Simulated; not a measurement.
Write the native input for the program that does the following.

* Task: band structure
* Functional: PBEsol
* Potentials or basis: built-in PAW
* Cutoff: 420 eV (not typed: the program's choice for these potentials)
* k mesh: 8 × 8 × 5
* Occupations: fermi-dirac, width 0.05 eV
* Spin: no spin polarisation
* Path: [["G", "M", "K", "G", "A", "L", "H", "A"], ["L", "M"], ["K", "H"]]
* Points for each segment of the path: 14

The system is TePdSe.

```
Te Pd Se
1.0
     3.92744    0.00000    0.00000
    -1.96372    3.40126    0.00000
     0.00000    0.00000    5.02889
Te Pd Se
1 1 1
Direct
  0.00000 0.00000 0.73055
  0.33333 0.66667 0.00891
  0.66667 0.33333 0.26054
```

The cell comes from a database or a generator and needn't be the stable form of this composition.

One way to write it, as run:

input.yaml

```yaml
crystal:
  lattice:
    - [3.9274424298, 0.0, 0.0]
    - [-1.9637212149, 3.4012649161, 0.0]
    - [0.0, 0.0, 5.02889425]
  atoms:
    - { symbol: Te, position: [0.0, 0.0, 0.73054879] }
    - { symbol: Pd, position: [0.3333333333, 0.6666666667, 0.00891063] }
    - { symbol: Se, position: [0.6666666667, 0.3333333333, 0.26054058] }
hamiltonian:
  xc: pbesol
  pseudopotentials: { kind: paw }
kpoints:
  mp_grid: { grid: [8, 8, 5] }
  band_path:
    path:
      - [[0.0, 0.0, 0.0], [0.5, 0.0, 0.0], [0.3333333333, 0.3333333333, 0.0], [0.0, 0.0, 0.0], [0.0, 0.0, 0.5], [0.5, 0.0, 0.5], [0.3333333333, 0.3333333333, 0.5], [0.0, 0.0, 0.5]]
      - [[0.5, 0.0, 0.5], [0.5, 0.0, 0.0]]
      - [[0.3333333333, 0.3333333333, 0.0], [0.3333333333, 0.3333333333, 0.5]]
    npoints: 14
scf:
  occupations: { method: fermi_dirac, width: 0.05 }
  n_extra_bands: 7
output:
  forces: true
  stress: true
  eigenvalues: true
  fatbands: true
```

Potentials or basis: built-in PAW.

Run with:

```bash
$ dft run input.yaml --threads 2 --pin off --max-ram 5632MiB --backend cpu --events-out ev --progress --plain --runs-dir out
```

It gave:

```json
{
  "Pressure": "-3.0 GPa",
  "Largest force": "0.122 eV/Å",
  "Band gap on the k mesh": "none (metal or under the smearing width)"
}
```

Caveat: spin-orbit coupling is left out, which moves the levels of the heavy elements; the PAW data sets come from PBE, with cores solved anew for the run's functional, which leaves a small shift of forces and pressure.

Run time: 14 s on 2 threads of Intel(R) Xeon(R) Platinum 8259CL CPU @ 2.50GHz (Skylake/Cascade Lake) (shared host), peak memory 0.5 GiB.
